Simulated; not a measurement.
# Os3RuC3: what a guessed cell relaxes into, part 2 of 2

Aim: relax a trial structure of Os3RuC3 and see where it ends.

DFT PBE, scalar-relativistic, plane waves, PAW.

**4. Spin check on a coarse mesh**

The input, input.yaml:

```yaml
crystal:
  lattice:
    - [4.2494245494, 0.0, 0.0]
    - [0.0, 4.2494245494, 0.0]
    - [0.0, 0.0, 4.2494245494]
  atoms:
    - { symbol: Ru, position: [0.5, 0.5, 0.5], spin: 1.0 }
    - { symbol: Os, position: [0.0, 0.5, 0.0], spin: 1.0 }
    - { symbol: Os, position: [0.0, 0.0, 0.5], spin: 1.0 }
    - { symbol: Os, position: [0.5, 0.0, 0.0], spin: 1.0 }
    - { symbol: C, position: [0.5, 0.0, 0.5] }
    - { symbol: C, position: [0.5, 0.5, 0.0] }
    - { symbol: C, position: [0.0, 0.5, 0.5] }
basis:
  ecutwfc: 420
kpoints:
  mp_grid: { grid: [4, 4, 4] }
hamiltonian:
  xc: pbe
scf:
  occupations: { method: gaussian, width: 0.1 }
  lower_state_search: "off"
output:
  forces: true
  stress: true
  eigenvalues: true
  populations: true
magnetization:
  spin_polarized: true
```

Command:

```
dft run input.yaml --threads 1 --pin off --max-ram 2048MiB --backend cpu --events-out ev --progress --plain --runs-dir out
```

The program printed, cut to the lines that bear on the results:

```text
[...]
SCF converged after 17 iterations
Magnetization: 1.2224 μB (38.6112 up, 37.3888 down)
Absolute magnetization: 1.2907 μB (∫|ρ↑−ρ↓|, with the PAW one-centre terms)
Spin contamination: 0.0230 ħ² per cell (⟨S²⟩ above its minimum at these occupations)
Per-site moments (μB) at R_I (Å): [(0.49673282244500866, 0.87644381331375), (0.14385933150471725, 0.87644381331375), (0.14385933150471708, 0.87644381331375), (0.1438593315047174, 0.87644381331375), (0.0008889448058943911, 0.87644381331375), (0.0008889448058939622, 0.87644381331375), [...]
Free energy (F): -40777.895084 eV
[...]
E sigma→0 (E₀):  -40777.876167 eV
Entropy (-TS):   -0.037834 eV (-5.405 meV/atom)
Fermi energy:    21.520052 eV
[...]
--- Forces (eV/Å), atoms counted from 1 ---
  atom   1  Ru     0.00000000    -0.00000000     0.00000000
  atom   2  Os     0.00000000     0.00000000    -0.00000000
  atom   3  Os     0.00000000     0.00000000    -0.00000000
  atom   4  Os     0.00000000    -0.00000000     0.00000000
  atom   5  C     -0.00000000     0.00000000    -0.00000000
  atom   6  C     -0.00000000     0.00000000     0.00000000
  atom   7  C      0.00000000     0.00000000    -0.00000000
[...]
--- Stress (GPa, compression-positive) ---
        0.032118      -0.000000       0.000000
        0.000000       0.032118      -0.000000
        0.000000       0.000000       0.032118
  P = ⅓ Tr σ = 0.0321 GPa (0.321 kbar)
--- Band table (eV; the first three rows and the last of 20) ---
[...]
--- Löwdin populations: 7 sites ---
  site symbol       q [e]    m [muB]
     0     Ru     15.4026     0.5997
     1     Os     15.3240     0.2048
     2     Os     15.3240     0.2048
     3     Os     15.3240     0.2048
     4      C      4.7335     0.0019
     5      C      4.7335     0.0019
     6      C      4.7335     0.0019
  spilling = 0.005592 (of n_electrons = 76.000000)
```

Wall time 8.4 s (1 thread of Arm Neoverse V2, shared host); peak memory 0.37 GiB.

Site by site:

| atom | moment in the atom's sphere (μB) | Löwdin electrons |
| --- | --- | --- |
| Ru1 | 0.50 | 15.40 |
| Os2 | 0.14 | 15.32 |
| Os3 | 0.14 | 15.32 |
| Os4 | 0.14 | 15.32 |
| C5 | 0.00 | 4.73 |
| C6 | 0.00 | 4.73 |
| C7 | 0.00 | 4.73 |

The Löwdin counts miss 0.42 of the 76 electrons, which the atomic orbitals do not span, so they are no charges.

The same cell is solved with trial moments on Os and Ru. The largest site moment that stays is 0.50 μB and the cell's total 1.22 μB. The workflow keeps spin only above 0.25 μB on a site, so spin is kept from here on.

**5. Relaxation on the finer mesh**

The end of the coarse run is made exact in the group found at a tolerance of 0.06 Å and reduced to its primitive cell.

The input, input.yaml:

```yaml
crystal:
  lattice:
    - [4.2494245494, 0.0, 0.0]
    - [0.0, 4.2494245494, 0.0]
    - [0.0, 0.0, 4.2494245494]
  atoms:
    - { symbol: Ru, position: [0.5, 0.5, 0.5], spin: 0.55 }
    - { symbol: Os, position: [0.0, 0.5, 0.0], spin: 0.16 }
    - { symbol: Os, position: [0.0, 0.0, 0.5], spin: 0.16 }
    - { symbol: Os, position: [0.5, 0.0, 0.0], spin: 0.16 }
    - { symbol: C, position: [0.5, 0.0, 0.5] }
    - { symbol: C, position: [0.5, 0.5, 0.0] }
    - { symbol: C, position: [0.0, 0.5, 0.5] }
basis:
  ecutwfc: 420
kpoints:
  mp_grid: { grid: [10, 10, 10] }
hamiltonian:
  xc: pbe
scf:
  occupations: { method: gaussian, width: 0.1 }
output:
  forces: true
  stress: true
  eigenvalues: true
  populations: true
magnetization:
  spin_polarized: true
relax:
  adjacent_minimum: "off"
  f_tol: 0.01
  max_steps: 80
  cell: { stress_tol: 0.05 }
```

Command:

```
dft run input.yaml --threads 1 --pin off --max-ram 2048MiB --backend cpu --events-out ev --progress --plain --runs-dir out
```

The program printed, cut to the lines that bear on the results:

```text
Warning: RAYON_NUM_THREADS=1 ignored (pool sized by the plan → 1); use --threads N
[...]
[... 5 set-up lines as earlier in the session ...]
[...]
Crystal: 7 atoms, lattice volume = 76.734 Å³
Basis set: ecut = 420 eV, 1503 PW (Γ), exchange–correlation on 60×60×60 points (8 copies of the dense FFT grid, shifted against one another)
Bands: 47, of which v1, the nominal top of the filled ones, is band 38 counted from 1 (37 counted from 0)
[... 1 set-up line as earlier in the session ...]
Space group: Pm-3m (ITA 221), of the structure as read, at distance tolerance 4.2e-5 Å
[...]
  cell:  # Å, volume = 76.7762 Å³
    - [4.250194964610099, -3.851859888774472e-34, 0.0]
    - [-3.851859888774472e-34, 4.250194964610099, 1.2839532962581572e-34]
    - [0.0, 1.2839532962581572e-34, 4.250194964610099]
  atoms:
    - { symbol: Ru, position: [0.5, 0.5, 0.5] }
    - { symbol: Os, position: [8.363013063926132e-36, 0.5, -1.7535349973003032e-36] }
    - { symbol: Os, position: [1.2139857673494857e-35, -4.181506532025232e-36, 0.5] }
    - { symbol: Os, position: [0.5, -4.046619224655305e-37, 1.3488730749243353e-37] }
    - { symbol: C, position: [0.5, 3.3721826871147967e-36, 0.5] }
    - { symbol: C, position: [0.5, 0.5, 1.3488730746838871e-37] }
    - { symbol: C, position: [-2.940543303178518e-35, 0.5, 0.5] }
--- Löwdin populations: 7 sites ---
  site symbol       q [e]    m [muB]
     0     Ru     15.3940     0.6259
     1     Os     15.3192     0.1086
     2     Os     15.3192     0.1086
     3     Os     15.3192     0.1086
     4      C      4.7417     0.0109
     5      C      4.7417     0.0109
     6      C      4.7417     0.0109
  spilling = 0.005570 (of n_electrons = 76.000000)
```

It took 1.8 min on 1 thread of Arm Neoverse V2, shared host; peak memory 0.58 GiB.

Step by step:

```
step  E - E(step 1) (eV/cell)  largest force component (eV/Å)  pressure (GPa)  volume (Å³)
   1                   0.0000                          0.0000            0.18        76.73
   2                   0.0001                          0.0000           -0.05        76.79
   3                   0.0001                          0.0000            0.00        76.78
   4                   0.0000                          0.0000            0.00        76.78
```

Step 1 is the start. Step 4 repeats the geometry before it on a plane-wave basis chosen anew for that cell, so its energy need not be comparable with the rows above.

|  | before | after | change |
| --- | --- | --- | --- |
| a (Å) | 4.249 | 4.250 | 0.0 % |
| b (Å) | 4.249 | 4.250 | 0.0 % |
| c (Å) | 4.249 | 4.250 | 0.0 % |
| volume (Å³/atom) | 10.96 | 10.97 | +0.1 % |
| shortest distance (Å) | 2.125 | 2.125 | 0.0 % |
| space group (0.01 Å) | Pm-3m | Pm-3m | same |

The run keeps the 48 symmetry operations of the start, so it could not have lowered the symmetry.

By site:

| atom | moment in the atom's sphere (μB) | Löwdin electrons |
| --- | --- | --- |
| Ru1 | 0.52 | 15.39 |
| Os2 | 0.08 | 15.32 |
| Os3 | 0.08 | 15.32 |
| Os4 | 0.08 | 15.32 |
| C5 | 0.01 | 4.74 |
| C6 | 0.01 | 4.74 |
| C7 | 0.01 | 4.74 |

The Löwdin counts miss 0.42 of the 76 electrons, which the atomic orbitals do not span, so they are no charges.

**6. What came out**

The summary covers parts 1 to 2. Changes of volume or cell count from the first structure of part 1.

| quantity | value |
| --- | --- |
| symmetry at the end (tolerance 0.05 Å) | space group Pm-3m (No. 221) |
| conventional cell | a = 4.250 Å, b = 4.250 Å, c = 4.250 Å, α = 90.00°, β = 90.00°, γ = 90.00° |
| volume | 10.97 Å³/atom |
| energy over the elements | +1.05 eV/atom |
| gap on the mesh | none (metal) |
| total moment | 0.99 μB/cell |

What this shows: The space group Pm-3m (No. 221) is kept, and the volume per atom shrinks by 8.7 % from the first guess. With a positive formation energy it can't be a ground state. No finished test with a distortion of lower symmetry is shown, so the end may be a saddle point. Spin-orbit coupling is left out for Os. Other magnetic orders were not searched.
